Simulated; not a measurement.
# The cluster La₂O₃−: structure and electronic state

What does the cluster La₂O₃− look like as a doublet, and where do its frontier electrons sit?

Program: an electronic-structure code, Gaussian basis. Level of theory: UKS PBE0-D4/def2-TZVPD. These are calculated values, not measurements.

Plan: a search for the lowest solution at PBE-D4/def2-SVP; a single point at PBE0-D4/def2-TZVPD.

3 further runs of the same task are left out: 3 set aside as unsound or not needed.

### 1 The geometry

The geometry is that of the doublet, from an earlier relaxation (PBE0-D4/def2-SVPD). At that level it is the lowest of the isomers that a small search found.

5 atoms, charge -1, spin multiplicity 2.

Atoms are counted from 1 here; the program's logs count them from 0.

Bond lengths: La1–O3 2.222 Å, La1–O4 2.222 Å, La1–O5 2.222 Å, La2–O3 2.222 Å, La2–O4 2.222 Å, La2–O5 2.222 Å. Angles: O3–La1–O4 78.0°, O3–La1–O5 78.1°, O4–La1–O5 78.1°, O3–La2–O4 78.0°, O3–La2–O5 78.1°, O4–La2–O5 78.1°, La1–O3–La2 86.7°, La1–O4–La2 86.7°, La1–O5–La2 86.7°.

La takes a core potential in the def2 sets. No spin-orbit coupling is included. The ion is computed in the gas phase, without counter-ions or solvent.

Bonds by kind at the end (by distance):

```csv
bond,count,shortest (Å),longest (Å)
La–O,6,2.222,2.222
```

### 2 Searching for the lowest solution, PBE-D4/def2-SVP

start.molden holds the orbitals of an earlier run on this state, given as this run's starting guess.

File in.yaml:

```yaml
crystal:
  periodic: [false, false, false]
  atoms:
    - {symbol: La, position_ang: [0.883600, -1.227749, -0.196520]}
    - {symbol: La, position_ang: [-0.883663, 1.227684, 0.196952]}
    - {symbol: O, position_ang: [-0.751836, -0.317802, -1.393934]}
    - {symbol: O, position_ang: [1.312066, 0.942227, 0.012988]}
    - {symbol: O, position_ang: [-0.560167, -0.624360, 1.380514]}
basis:
  gaussian: {orbitals: def2-SVP, initial_orbitals: start.molden}
total_charge: -1
magnetization: {spin_polarized: true, initial_magnetization: 1}
hamiltonian: {xc: pbe, dispersion: d4}
output: {orbitals: {seedname: orbitals}}
```

Started as:

```bash
$ dft run in.yaml --threads 4 --pin off --events-out ev --progress --plain --max-ram 4787MiB
```

Standard output:

```text
Functional definition: PBE
  name "PBE"
  cite "Perdew, Burke & Ernzerhof, Phys. Rev. Lett. 77, 3865 (1996) doi:10.1103/PhysRevLett.77.3865"
  parent pbe
  parameter kappa = 0.804
  parameter beta = 0.06672455060314922
  exchange = pbe_x(kappa = kappa, mu = beta*pi^2/3)
  correlation = pbe_c(beta = beta)
925 factors; their error is unknown
mean field evaluation 1: about -7839.5499 eV, gradient 4.4e1 eV
mean field evaluation 2: about -7846.6043 eV, gradient 5.4e0 eV
mean field evaluation 4: about -7847.9575 eV, gradient 4.1e0 eV
mean field evaluation 8: about -7856.8005 eV, gradient 2.5e0 eV
mean field evaluation 16: about -7856.9383 eV, gradient 2.0e-5 eV
mean field evaluation 32: about -7857.0931 eV, gradient 7.7e-2 eV
mean field evaluation 64: about -7856.9402 eV, gradient 1.3e-2 eV
mean field -7857.09310704 eV, -288.7428459548 hartree, gradient 1.2e-5 eV, S^2 0.751188; 3 other end points of the search recorded, 0 dependent functions left out
reference -7857.09314319 eV, -288.7428472832 hartree; 24, 23 occupied and 82, 83 virtual orbitals, 925 factors
Total energy: -7857.29321782 eV, -288.7501998902 hartree
```

Run time: 19 s. Hardware: 4 threads of Intel Xeon at 2.50GHz, shared host.

From the report: HOMO 0.84 eV, LUMO 1.01 eV (over both spins); ⟨S²⟩ 0.751 (pure: 0.75); the next solution that the search met lies 0.155 eV higher. Doubts: highest occupied level lies above zero.

### 3 Single point, PBE0-D4/def2-TZVPD

in.yaml, as its differences from that of step 2:

```diff
@@ -9,6 +9,7 @@
 basis:
-  gaussian: {orbitals: def2-SVP, initial_orbitals: start.molden}
+  gaussian: {orbitals: def2-TZVPD, initial_orbitals: start.molden}
 total_charge: -1
 magnetization: {spin_polarized: true, initial_magnetization: 1}
-hamiltonian: {xc: pbe, dispersion: d4}
+hamiltonian: {xc: pbe0, dispersion: d4}
+scf: {omitted_lower_state_checks: [starts]}
 output: {orbitals: {seedname: orbitals}}
```

Launched as before.

Standard output:

```text
Functional definition: PBE0
  name "PBE0"
  cite "Adamo & Barone, J. Chem. Phys. 110, 6158 (1999) doi:10.1063/1.478522"
  cite "Perdew, Burke & Ernzerhof, Phys. Rev. Lett. 77, 3865 (1996) doi:10.1103/PhysRevLett.77.3865"
  parent pbe
  parameter a = 0.25
  parameter kappa = 0.804
  parameter beta = 0.06672455060314922
  exchange = (1 - a)*pbe_x(kappa = kappa, mu = beta*pi^2/3) + a*exact_x
  correlation = pbe_c(beta = beta)
these checks for a lower state are left out or cut short: starts
1328 factors; their error is unknown
mean field evaluation 1: about -7858.8580 eV, gradient 1.1e2 eV
mean field evaluation 2: about -7862.0172 eV, gradient 3.8e0 eV
mean field evaluation 4: about -7862.2836 eV, gradient 1.9e-2 eV
mean field evaluation 8: about -7862.3233 eV, gradient 2.0e-5 eV
mean field -7862.32327762 eV, -288.9350511785 hartree, gradient 2.0e-5 eV, S^2 0.751415; 0 other end points of the search recorded, 0 dependent functions left out
reference -7862.32330562 eV, -288.9350522073 hartree; 24, 23 occupied and 182, 183 virtual orbitals, 1328 factors
Total energy: -7862.49188342 eV, -288.9412473274 hartree
Checks for a lower state left out: starts
```

It took 17 s on 4 threads of Intel Xeon at 2.50GHz, shared host; peak memory 0.75 GiB.

HOMO 0.48 eV, LUMO 1.03 eV (over both spins); ⟨S²⟩ 0.751 (pure: 0.75). Doubts: highest occupied level lies above zero.

Mulliken charges, from this run's orbitals:

```csv
atom,value (e)
La1,0.72
La2,0.72
O3,-0.81
O4,-0.81
O5,-0.81
```

Mulliken spin populations:

```csv
atom,value (e)
La1,0.60
La2,0.60
O3,-0.07
O4,-0.07
O5,-0.07
```

Largest Mayer bond orders: La1–La2 0.91; La1–O3 0.76; La1–O4 0.76; La1–O5 0.76; La2–O3 0.76; La2–O4 0.76; La2–O5 0.76.

### 4 Summary of results

| quantity | value |
| --- | --- |
| point group | D3h |
| commonest bond | La–O, 6 of mean length 2.222 Å |
| HOMO, LUMO at PBE0-D4/def2-TZVPD (over both spins) | 0.48, 1.03 eV |
| ⟨S²⟩ | 0.751 |

In words: No usable vibrations, so a minimum isn't proven. Doubts on the single point: highest occupied level lies above zero. Whether this spin is the lowest isn't tested here.
